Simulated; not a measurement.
**AlRu(100) (Pm-3m bulk, slab 7 Å thick) with one adsorbed N2 in a 2 × 2 cell: what a tunnelling microscope would see**

The task: relax AlRu(100) (Pm-3m bulk, slab 7 Å thick) with one adsorbed N2 in a 2 × 2 cell and compute the vacuum tail of its states by energy, as an STM tip samples it, and see how charge moves on adsorption.

Method: DFT PBE+D3(BJ), scalar-relativistic, plane waves, PAW.

**1. The starting structure**

The structure is tetragonal, space group P4mm (No. 99). Conventional cell: a = 5.983 Å, b = 5.983 Å, c = 29.459 Å, α = 90.00°, β = 90.00°, γ = 90.00°. Around Ru (site symmetry 4mm) lie 4 Al at 2.59 Å. Around Ru (site symmetry 2mm) lie 4 Al at 2.59 Å. Al (site symmetry m) is surrounded by 8 Ru at 2.59 Å. Ru (site symmetry 4mm) has 8 Al at 2.59 Å as nearest neighbours. Around Ru (site symmetry 2mm) lie 8 Al at 2.59 Å. Only part of the 14 independent sites is listed.

Structure file:

```cif
data_structure
_symmetry_space_group_name_H-M 'P 1'
_symmetry_Int_Tables_number 1
_cell_length_a 5.9832
_cell_length_b 5.9832
_cell_length_c 29.4590
_cell_angle_alpha 90.000
_cell_angle_beta 90.000
_cell_angle_gamma 90.000
_cell_volume 1054.59
loop_
_atom_site_label
_atom_site_type_symbol
_atom_site_fract_x
_atom_site_fract_y
_atom_site_fract_z
_atom_site_occupancy
Ru1 Ru 0.25000 0.25000 0.33945 1
Ru2 Ru 0.25000 0.75000 0.33945 1
Ru3 Ru 0.75000 0.25000 0.33945 1
Ru4 Ru 0.75000 0.75000 0.33945 1
Al1 Al 0.00000 0.00000 0.39023 1
Al2 Al 0.00000 0.50000 0.39023 1
Al3 Al 0.50000 0.00000 0.39023 1
Al4 Al 0.50000 0.50000 0.39023 1
Ru5 Ru 0.25000 0.25000 0.44101 1
Ru6 Ru 0.25000 0.75000 0.44101 1
Ru7 Ru 0.75000 0.25000 0.44101 1
Ru8 Ru 0.75000 0.75000 0.44101 1
Al5 Al 0.00000 0.00000 0.49178 1
Al6 Al 0.00000 0.50000 0.49178 1
Al7 Al 0.50000 0.00000 0.49178 1
Al8 Al 0.50000 0.50000 0.49178 1
Ru9 Ru 0.25000 0.25000 0.54256 1
Ru10 Ru 0.25000 0.75000 0.54256 1
Ru11 Ru 0.75000 0.25000 0.54256 1
Ru12 Ru 0.75000 0.75000 0.54256 1
Al9 Al 0.00000 0.00000 0.59333 1
Al10 Al 0.00000 0.50000 0.59333 1
Al11 Al 0.50000 0.00000 0.59333 1
Al12 Al 0.50000 0.50000 0.59333 1
N1 N 0.75000 0.75000 0.62321 1
N2 N 0.75000 0.75000 0.66055 1
```

Slab cut from the bulk at the bulk's listed lattice constants, lower half held.

**2. Relaxing the atoms**

Input file input.yaml:

```yaml
crystal:
  lattice:
    - [5.9832, 0.0, 0.0]
    - [0.0, 5.9832, 0.0]
    - [0.0, 0.0, 29.4590001769]
  atoms:
    - { symbol: Ru, position: [0.25, 0.25, 0.3394548335] }
    - { symbol: Ru, position: [0.25, 0.75, 0.3394548335] }
    - { symbol: Ru, position: [0.75, 0.25, 0.3394548335] }
    - { symbol: Ru, position: [0.75, 0.75, 0.3394548335] }
    - { symbol: Al, position: [0.0, 0.0, 0.390230487] }
    - { symbol: Al, position: [0.0, 0.5, 0.390230487] }
    - { symbol: Al, position: [0.5, 0.0, 0.390230487] }
    - { symbol: Al, position: [0.5, 0.5, 0.390230487] }
    - { symbol: Ru, position: [0.25, 0.25, 0.4410061404] }
    - { symbol: Ru, position: [0.25, 0.75, 0.4410061404] }
    - { symbol: Ru, position: [0.75, 0.25, 0.4410061404] }
    - { symbol: Ru, position: [0.75, 0.75, 0.4410061404] }
    - { symbol: Al, position: [0.0, 0.0, 0.4917818025] }
    - { symbol: Al, position: [0.0, 0.5, 0.4917818025] }
    - { symbol: Al, position: [0.5, 0.0, 0.4917818025] }
    - { symbol: Al, position: [0.5, 0.5, 0.4917818025] }
    - { symbol: Ru, position: [0.25, 0.25, 0.542557456] }
    - { symbol: Ru, position: [0.25, 0.75, 0.542557456] }
    - { symbol: Ru, position: [0.75, 0.25, 0.542557456] }
    - { symbol: Ru, position: [0.75, 0.75, 0.542557456] }
    - { symbol: Al, position: [0.0, 0.0, 0.5933331095] }
    - { symbol: Al, position: [0.0, 0.5, 0.5933331095] }
    - { symbol: Al, position: [0.5, 0.0, 0.5933331095] }
    - { symbol: Al, position: [0.5, 0.5, 0.5933331095] }
    - { symbol: "N", position: [0.75, 0.75, 0.6232051348] }
    - { symbol: "N", position: [0.75, 0.75, 0.6605451665] }
basis:
  ecutwfc: 420.0
  fft_grid_basis: typed
kpoints:
  mp_grid: { grid: [5, 5, 1] }
hamiltonian:
  xc: pbe
  dispersion: d3bj
  pseudopotentials: { kind: paw }
scf:
  occupations: { method: gaussian, width: 0.1 }
output:
  forces: true
  eigenvalues: true
efield:
  axis: 3
  dipole_correction: true
  ramp_width: 0.04
relax:
  adjacent_minimum: "off"
  f_tol: 0.04
  max_steps: 40
  constraints: [{ sites: [0, 1, 2, 3, 4, 5, 6, 7, 8, 9, 10, 11] }]
```

Started as:

```console
$ dft run input.yaml --threads 4 --pin off --max-ram 8847MiB --backend cpu --events-out ev --progress --plain --runs-dir out
```

The log of the run:

```text
Warning: RAYON_NUM_THREADS=4 ignored (pool sized by the plan → 4); use --threads N
Engine: dft, aarch64-unknown-linux-gnu
Pseudopotentials: kind: paw
Pseudopotential: Ru, paw, valence charge 16, recommended cutoff 420 eV (normal), Ru.paw
Pseudopotential: Al, paw, valence charge 3, recommended cutoff 420 eV (normal), Al.paw
Pseudopotential: N, paw, valence charge 5, recommended cutoff 420 eV (normal), N.paw
Functional definition: PBE
  parameter kappa = 0.804
  parameter beta = 0.06672455060314922
  exchange = pbe_x(kappa = kappa, mu = beta*pi^2/3)
  correlation = pbe_c(beta = beta)
Crystal: 26 atoms, lattice volume = 1054.593 Å³
Basis set: ecut = 420 eV, 20467 PW (Γ), exchange–correlation on 80×80×400 points (8 copies of the dense FFT grid, shifted against one another)
Bands: 145, of which v1, the nominal top of the filled ones, is band 119 counted from 1 (118 counted from 0)
Symmetry: 8 space group operations
Space group: P4mm (ITA 99), of the structure as read, at distance tolerance 1.0e-4 Å
k-points: 6 of 25
Non-local potential: Ru, projectors of the file, l = 0: 3, l = 1: 2, l = 2: 2, l = 3: 1
Non-local potential: Al, projectors of the file, l = 0: 2, l = 1: 2, l = 2: 1
Non-local potential: N, projectors of the file, l = 0: 2, l = 1: 2, l = 2: 1
PAW form: soft (Blöchl's): semilocal exchange-correlation on the pseudo side does not see the compensation charge
PAW one-centre angular grid: Ru, 590 points (default); XC on 64 Gauss nodes
PAW one-centre angular grid: Al, 110 points (default); XC on 64 Gauss nodes
PAW one-centre angular grid: N, 110 points (default); XC on 64 Gauss nodes
Initial density: superposition of atomic densities (neutral atoms: chi_scale 0, normalization atom), corrected by the library's trained network
Initial wavefunctions: pseudopotential atomic-orbital guess
Functional: x = pbe(κ = 0.804, μ = 0.2195149727645171), c = pbe(β = 0.06672455060314922)
SCF iter   1: F=—  HF=-77771.312698 eV  |F-HF|=—  |Δ(HF+E_count)|=         —  Δρ=8.68e-3  dr2=2.95e0  ethr=1.77e-3  p=0.103 e·Å  D=1.77e-2 V/Å  ΔV_dip=-0.52 eV  dr2_dipole=8.40e-1  V_vac-E_F(+/−)=3.70/4.22 eV  ⟨swp⟩=9.0  Hψ=3972  notcnv=0  defer=7
efield: sawtooth ramp at fractional position 0.9800 (placed from the atoms, in the widest stretch of the axis that holds none; the zero of the levels goes with the place), width 0.0400; the density the first Hamiltonian is built on has a dipole p = 0.103 e·Å; the dipole correction subtracts the counter field D = 1.77e-2 V/Å, which shifts the + side's vacuum level by -0.52 eV against the − side's; the planar-averaged density in the ramp window peaks in size at 7.1e-6 e/Å³
preconditioner: auto → LDOS  [metal: Δε(μ)=0.011 eV  Ē_g=5.044 eV  σ=0.100 eV  W_gap=0.06  n_scr=158 (ndim 8)  ℏωp=13.5 eV  f_vac=0.602  D(μ)=25.98/eV (n_scr^D=158)  β→1.0]
SCF iter   2: F=—  HF=-77771.201125 eV  |F-HF|=—  |Δ(HF+E_count)|=   1.12e-1  Δρ=7.02e-3  dr2=4.73e0  ethr=1.24e-3  p=0.149 e·Å  D=2.56e-2 V/Å  ΔV_dip=-0.75 eV  dr2_dipole=1.91e0  V_vac-E_F(+/−)=3.61/4.36 eV  ⟨swp⟩=2.0  Hψ=1497  notcnv=0  defer=73
SCF iter   3: F=—  HF=-77771.171851 eV  |F-HF|=—  |Δ(HF+E_count)|=   2.93e-2  Δρ=2.33e-3  dr2=1.87e-1  ethr=1.24e-3  p=0.115 e·Å  D=1.96e-2 V/Å  ΔV_dip=-0.58 eV  dr2_dipole=4.91e-2  V_vac-E_F(+/−)=3.70/4.28 eV  ⟨swp⟩=2.0  Hψ=874  notcnv=0  defer=70
SCF iter   4: F=—  HF=-77771.167570 eV  |F-HF|=—  |Δ(HF+E_count)|=   4.28e-3  Δρ=9.67e-4  dr2=1.83e-2  ethr=7.86e-5  p=0.122 e·Å  D=2.09e-2 V/Å  ΔV_dip=-0.62 eV  dr2_dipole=1.44e-3  V_vac-E_F(+/−)=3.68/4.30 eV  ⟨swp⟩=2.0  Hψ=1116  notcnv=0  defer=65
SCF iter   5: F=—  HF=-77771.164588 eV  |F-HF|=—  |Δ(HF+E_count)|=   2.98e-3  Δρ=3.01e-4  dr2=6.08e-3  ethr=7.70e-6  p=0.128 e·Å  D=2.19e-2 V/Å  ΔV_dip=-0.64 eV  dr2_dipole=1.70e-3  V_vac-E_F(+/−)=3.68/4.32 eV  ⟨swp⟩=2.0  Hψ=1196  notcnv=0  defer=59
SCF iter   6: F=—  HF=-77771.164756 eV  |F-HF|=—  |Δ(HF+E_count)|=   1.68e-4  Δρ=1.59e-4  dr2=1.78e-3  ethr=2.55e-6  p=0.129 e·Å  D=2.21e-2 V/Å  ΔV_dip=-0.65 eV  dr2_dipole=5.16e-4  V_vac-E_F(+/−)=3.67/4.32 eV  ⟨swp⟩=1.5  Hψ=790  notcnv=0  defer=59
SCF iter   7: F=—  HF=-77771.164803 eV  |F-HF|=—  |Δ(HF+E_count)|=   4.78e-5  Δρ=7.74e-5  dr2=1.74e-4  ethr=7.50e-7  p=0.129 e·Å  D=2.22e-2 V/Å  ΔV_dip=-0.65 eV  dr2_dipole=2.34e-5  V_vac-E_F(+/−)=3.67/4.32 eV  ⟨swp⟩=2.0  Hψ=1194  notcnv=0  defer=59
SCF iter   8: F=-77771.164805 eV  HF=-77771.164830 eV  |F-HF|=2.49e-5  |Δ(HF+E_count)|=   2.63e-5  Δρ=4.85e-5  dr2=4.00e-5  ethr=1.68e-8  p=0.130 e·Å  D=2.23e-2 V/Å  ΔV_dip=-0.66 eV  dr2_dipole=2.20e-6  V_vac-E_F(+/−)=3.66/4.32 eV  ⟨swp⟩=19.5  Hψ=4916  notcnv=0
SCF 1 converged in 8 iterations: F = -77771.164805 eV  dr2 = 4.00e-5
relax step   1: F+E_penalty+E_count = -77771.16480473 eV  Δ(F+E_penalty+E_count) = +0.000e0 eV  max|allowed force component| = 9.726e0 eV/Å  Δτ_max = 0.0000 Å  (8 SCF iters, dr2 threshold 4.00e-5 eV, accepted)
[... from here on, the SCF cycles and remarks between the steps are left out ...]
relax step   2: F+E_penalty+E_count = -77772.82920989 eV  Δ(F+E_penalty+E_count) = -1.664e0 eV  max|allowed force component| = 1.523e0 eV/Å  Δτ_max = 0.1947 Å  (8 SCF iters, dr2 threshold 1.00e-4 eV, accepted)
relax step   3: F+E_penalty+E_count = -77773.15488080 eV  Δ(F+E_penalty+E_count) = -3.257e-1 eV  max|allowed force component| = 2.973e0 eV/Å  Δτ_max = 0.1186 Å  (7 SCF iters, dr2 threshold 1.00e-4 eV, accepted)
relax step   4: F+E_penalty+E_count = -77773.32124340 eV  Δ(F+E_penalty+E_count) = -1.664e-1 eV  max|allowed force component| = 2.103e0 eV/Å  Δτ_max = 0.1946 Å  (7 SCF iters, dr2 threshold 1.00e-4 eV, accepted)
relax step   5: F+E_penalty+E_count = -77773.56232035 eV  Δ(F+E_penalty+E_count) = -2.411e-1 eV  max|allowed force component| = 1.012e0 eV/Å  Δτ_max = 0.1953 Å  (6 SCF iters, dr2 threshold 1.00e-4 eV, accepted)
relax step   6: F+E_penalty+E_count = -77773.93170310 eV  Δ(F+E_penalty+E_count) = -3.694e-1 eV  max|allowed force component| = 9.419e-1 eV/Å  Δτ_max = 0.1965 Å  (6 SCF iters, dr2 threshold 1.00e-4 eV, accepted)
relax step   7: F+E_penalty+E_count = -77774.28519086 eV  Δ(F+E_penalty+E_count) = -3.535e-1 eV  max|allowed force component| = 1.274e0 eV/Å  Δτ_max = 0.1966 Å  (6 SCF iters, dr2 threshold 1.00e-4 eV, accepted)
relax step   8: F+E_penalty+E_count = -77774.61952105 eV  Δ(F+E_penalty+E_count) = -3.343e-1 eV  max|allowed force component| = 5.243e-1 eV/Å  Δτ_max = 0.1951 Å  (6 SCF iters, dr2 threshold 1.00e-4 eV, accepted)
relax step   9: F+E_penalty+E_count = -77774.79041079 eV  Δ(F+E_penalty+E_count) = -1.709e-1 eV  max|allowed force component| = 9.159e-1 eV/Å  Δτ_max = 0.1926 Å  (7 SCF iters, dr2 threshold 4.65e-5 eV, accepted)
relax step  10: F+E_penalty+E_count = -77774.90276783 eV  Δ(F+E_penalty+E_count) = -1.124e-1 eV  max|allowed force component| = 3.162e-1 eV/Å  Δτ_max = 0.2000 Å  (7 SCF iters, dr2 threshold 1.00e-4 eV, accepted)
relax step  11: F+E_penalty+E_count = -77774.96981818 eV  Δ(F+E_penalty+E_count) = -6.705e-2 eV  max|allowed force component| = 1.670e-1 eV/Å  Δτ_max = 0.2000 Å  (7 SCF iters, dr2 threshold 1.19e-5 eV, accepted)
relax step  12: F+E_penalty+E_count = -77775.00647293 eV  Δ(F+E_penalty+E_count) = -3.665e-2 eV  max|allowed force component| = 1.035e-1 eV/Å  Δτ_max = 0.2000 Å  (7 SCF iters, dr2 threshold 3.32e-6 eV, accepted)
relax step  13: F+E_penalty+E_count = -77775.02319287 eV  Δ(F+E_penalty+E_count) = -1.672e-2 eV  max|allowed force component| = 8.221e-2 eV/Å  Δτ_max = 0.2000 Å  (7 SCF iters, dr2 threshold 2.99e-6 eV, accepted)
relax step  14: F+E_penalty+E_count = -77775.02338124 eV  Δ(F+E_penalty+E_count) = -1.884e-4 eV  max|allowed force component| = 1.109e-1 eV/Å  Δτ_max = 0.1652 Å  (10 SCF iters, dr2 threshold 2.60e-6 eV, accepted)
relax step  15: F+E_penalty+E_count = -77775.02770954 eV  Δ(F+E_penalty+E_count) = -4.328e-3 eV  max|allowed force component| = 1.518e-2 eV/Å  Δτ_max = 0.0251 Å  (8 SCF iters, dr2 threshold 7.75e-6 eV, accepted)
relax step  16: F+E_penalty+E_count = -77775.02770964 eV  Δ(F+E_penalty+E_count) = -9.954e-8 eV  max|allowed force component| = 1.519e-2 eV/Å  Δτ_max = 0.0000 Å  (3 SCF iters, accepted)
SCF converged after 3 iterations
Free energy (F): -77775.027710 eV
Harris-Foulkes:  -77775.027710 eV  (|F-HF|=2.92e-8)
Internal energy: -77774.906272 eV  (E = F + TS)
E sigma→0 (E₀):  -77774.966991 eV
Entropy (-TS):   -0.121437 eV (-4.671 meV/atom)
Fermi energy:    2.634650 eV
Dipole field:    D = 0.035197 V/Å  (p = 0.205129 e·Å, saw-weighted, corrected)
Work function:   Φ+ = 3.2851 eV   Φ− = 4.3220 eV
Levels:          The Fermi level and band energies are counted from a zero that moves with the ramp; work functions are not
--- Per-component energies (eV) ---
  E_band       = -4610.760724
  E_kinetic    = 6751.841144
  E_local      = -335932.995805  (includes V_loc(G=0)·N_el)
  E_nonlocal   = 4361.515913
  E_hartree    = 163168.359515
  E_xc         = -2885.718063
  E_vxc        = -3372.062779  (∫ρ·V_xc dr)
  E_paw        = -47408.059138  (= ΣΔE_a)
  E_vpaw       = -2765.653817  (= ΣTr[D̂ρ^β])
  E_aug_tail   = -0.001953  (compensation charges beyond the density's cutoff)
  E_efield     = 0.003610  (sawtooth field / dipole correction)
  E_vefield    = 9.891825  (∫n·V_field dr)
  E_ewald      = 134179.489523
  E_disp       = -9.341018  (pairwise vdW)
  E_smearing   = -0.121437  (= −TS)
  E_closure    = 0.000000  (closes the sum)
  Σ components = -77775.027710   (vs F -77775.027710, Δ=0.00e0)
--- Forces (eV/Å), atoms counted from 1 ---
  atom   1  Ru     0.00000000     0.00000000     0.72763425
  atom   2  Ru     0.00000000     0.00000000     0.73458655
  atom   3  Ru    -0.00000000     0.00000000     0.73458655
  atom   4  Ru     0.00000000     0.00000000     0.72138306
  atom   5  Al    -0.00174641    -0.00174641    -0.29754551
  atom   6  Al    -0.00174641     0.00174641    -0.29754551
  atom   7  Al     0.00174641    -0.00174641    -0.29754551
  atom   8  Al     0.00174641     0.00174641    -0.29754551
  atom   9  Ru    -0.00000000     0.00000000    -0.43305953
  atom  10  Ru     0.00000000     0.00000000    -0.42881269
  atom  11  Ru    -0.00000000     0.00000000    -0.42881269
  atom  12  Ru     0.00000000     0.00000000    -0.44172953
  atom  13  Al    -0.00198558    -0.00198558     0.00252134
  atom  14  Al    -0.00198558     0.00198558     0.00252134
  atom  15  Al     0.00198558    -0.00198558     0.00252134
  atom  16  Al     0.00198558     0.00198558     0.00252134
  atom  17  Ru     0.00000000     0.00000000    -0.00387239
  atom  18  Ru     0.00000000     0.00000000    -0.00506731
  atom  19  Ru     0.00000000     0.00000000    -0.00506731
  atom  20  Ru     0.00000000     0.00000000    -0.01396538
  atom  21  Al    -0.00285903    -0.00285903     0.00470008
  atom  22  Al    -0.00285903     0.00285903     0.00470008
  atom  23  Al     0.00285903    -0.00285903     0.00470008
  atom  24  Al     0.00285903     0.00285903     0.00470008
  atom  25  N      0.00000000     0.00000000     0.01518542
  atom  26  N      0.00000000     0.00000000    -0.01195952
  max |Σ_I F_I| component: 2.67e-4 eV/Å
--- Band table (eV; the first three rows and the last of 6) ---
  k-point 0: bands = ["-69.3315", "-69.3184", "-69.3118", "-69.2975", "-69.2611", "-69.2466", "-69.2445", "-69.2303", "-69.1755", "-69.1616", "-69.1599", "-69.1462", "-39.5315", "-39.5315", "-39.5053", "-39.5053", "-39.4351", "-39.4130", "-39.4063", "-39.4062", "-39.4062", "-39.3872", "-39.3815", "-39.3815", "-39.3380", "-39.3196", "-39.3193", "-39.3193", "-39.3128", "-39.3004", "-39.3004", "-39.2950", "-39.2771", "-39.2771", "-39.2558", "-39.2558", "-39.2169", "-39.2002", "-39.2002", "-39.2001", "-39.1972", "-39.1821", "-39.1821", "-39.1808", "-39.0852", "-39.0852", "-39.0691", "-39.0691", "-22.3246", "-7.7345", "-6.9439", "-5.7661", "-5.7660", "-5.7660", "-4.4801", "-3.8624", "-3.6527", "-3.4331", "-3.4331", "-3.0282", "-3.0282", "-3.0149", "-3.0118", "-2.8621", "-2.7022", "-2.7022", "-2.2527", "-1.9549", "-1.9532", "-1.8451", "-1.8451", "-1.2494", "-1.1980", "-1.1283", "-0.9158", "-0.9158", "-0.6651", "-0.5103", "-0.4967", "-0.4960", "-0.1014", "-0.0975", "-0.0038", "0.0200", "0.4677", "0.4677", "0.5556", "0.5653", "0.6598", "0.6656", "0.7242", "0.7242", "0.9517", "0.9517", "1.0089", "1.0263", "1.1047", "1.1063", "1.1117", "1.1117", "1.4978", "1.5241", "1.5241", "1.8115", "1.8115", "1.8902", "1.8910", "2.1682", "2.1682", "2.3136", "2.3136", "2.4991", "2.5320", "2.6022", "2.6022", "2.6301", "2.6301", "2.8176", "2.8822", "2.8822", "3.2291", "3.2291", "3.2657", "3.3280", "3.5023", "3.6708", "3.6779", "3.9273", "3.9755", "3.9755", "4.1088", "4.3304", "4.3665", "4.3763", "4.4114", "4.4114", "4.4181", "4.7244", "4.7255", "5.2378", "5.5720", "6.3045", "6.3322", "6.6068", "6.7851"]
[... 3 lines left out ...]
--- Relaxed structure (16 steps of the walk, 16 accepted, 0 SCFs on fresh bases) ---
  F+E_penalty+E_count = -77775.02770964 eV   max|allowed force component| = 1.519e-2 eV/Å
  atoms:
    - { symbol: Ru, position: [0.24999999999999997, 0.24999999999999997, 0.33945483349999994] }
    - { symbol: Ru, position: [0.24999999999999997, 0.7499999999999999, 0.33945483349999994] }
    - { symbol: Ru, position: [0.7499999999999999, 0.24999999999999997, 0.33945483349999994] }
    - { symbol: Ru, position: [0.7499999999999999, 0.7499999999999999, 0.33945483349999994] }
    - { symbol: Al, position: [0.0, 0.0, 0.3902304869999999] }
    - { symbol: Al, position: [0.0, 0.49999999999999994, 0.3902304869999999] }
    - { symbol: Al, position: [0.49999999999999994, 0.0, 0.3902304869999999] }
    - { symbol: Al, position: [0.49999999999999994, 0.49999999999999994, 0.3902304869999999] }
    - { symbol: Ru, position: [0.24999999999999997, 0.24999999999999997, 0.44100614039999997] }
    - { symbol: Ru, position: [0.24999999999999997, 0.7499999999999999, 0.44100614039999997] }
    - { symbol: Ru, position: [0.7499999999999999, 0.24999999999999997, 0.44100614039999997] }
    - { symbol: Ru, position: [0.7499999999999999, 0.7499999999999999, 0.44100614039999997] }
    - { symbol: Al, position: [0.00022639762455784737, 0.00022639762455784745, 0.490534843870765] }
    - { symbol: Al, position: [0.0002263976245578477, 0.4997736023754421, 0.490534843870765] }
    - { symbol: Al, position: [0.4997736023754421, 0.000226397624557848, 0.490534843870765] }
    - { symbol: Al, position: [0.4997736023754421, 0.4997736023754421, 0.490534843870765] }
    - { symbol: Ru, position: [0.24999999999999997, 0.24999999999999997, 0.5428262984568837] }
    - { symbol: Ru, position: [0.24999999999999997, 0.7499999999999999, 0.5427156394633038] }
    - { symbol: Ru, position: [0.7499999999999999, 0.24999999999999997, 0.5427156394633038] }
    - { symbol: Ru, position: [0.7499999999999999, 0.7499999999999999, 0.5423624422700348] }
    - { symbol: Al, position: [-0.000484368855554188, -0.000484368855554188, 0.5854024119601237] }
    - { symbol: Al, position: [-0.0004843688555541868, 0.500484368855554, 0.5854024119601237] }
    - { symbol: Al, position: [0.500484368855554, -0.0004843688555541926, 0.5854024119601237] }
    - { symbol: Al, position: [0.500484368855554, 0.500484368855554, 0.5854024119601237] }
    - { symbol: N, position: [0.7499999999999999, 0.7499999999999999, 0.7006110794286466] }
    - { symbol: N, position: [0.7499999999999999, 0.7499999999999999, 0.7380656568381218] }
```

It took 15 min on 4 threads of Arm Neoverse N1, shared host; peak memory 3.1 GiB.

Step by step:

```
step  energy from step 1 (eV/cell)  largest force component (eV/Å)
   1                        0.0000                          9.7263
   2                       -1.6644                          1.5231
   3                       -1.9901                          2.9729
   4                       -2.1564                          2.1031
   5                       -2.3975                          1.0122
   6                       -2.7669                          0.9419
   7                       -3.1204                          1.2743
   8                       -3.4547                          0.5243
   9                       -3.6256                          0.9159
  10                       -3.7380                          0.3162
  11                       -3.8050                          0.1670
  12                       -3.8417                          0.1035
  13                       -3.8584                          0.0822
  14                       -3.8586                          0.1109
  15                       -3.8629                          0.0152
  16                       -3.8629                          0.0152
```

Step 1 is the start.

The cell repeats along c, and a dipole correction in the vacuum removes the field between the copies.

Atoms 1, 2, 3, 4, 5, 6, 7, 8, 9, 10, 11, 12, counted from 1, stay fixed.

Read from this run: work function 3.29 eV (top face), 4.32 eV (bottom face); dipole along +c 0.205 e·Å per cell.

(Part 1 of 4 ends here.)
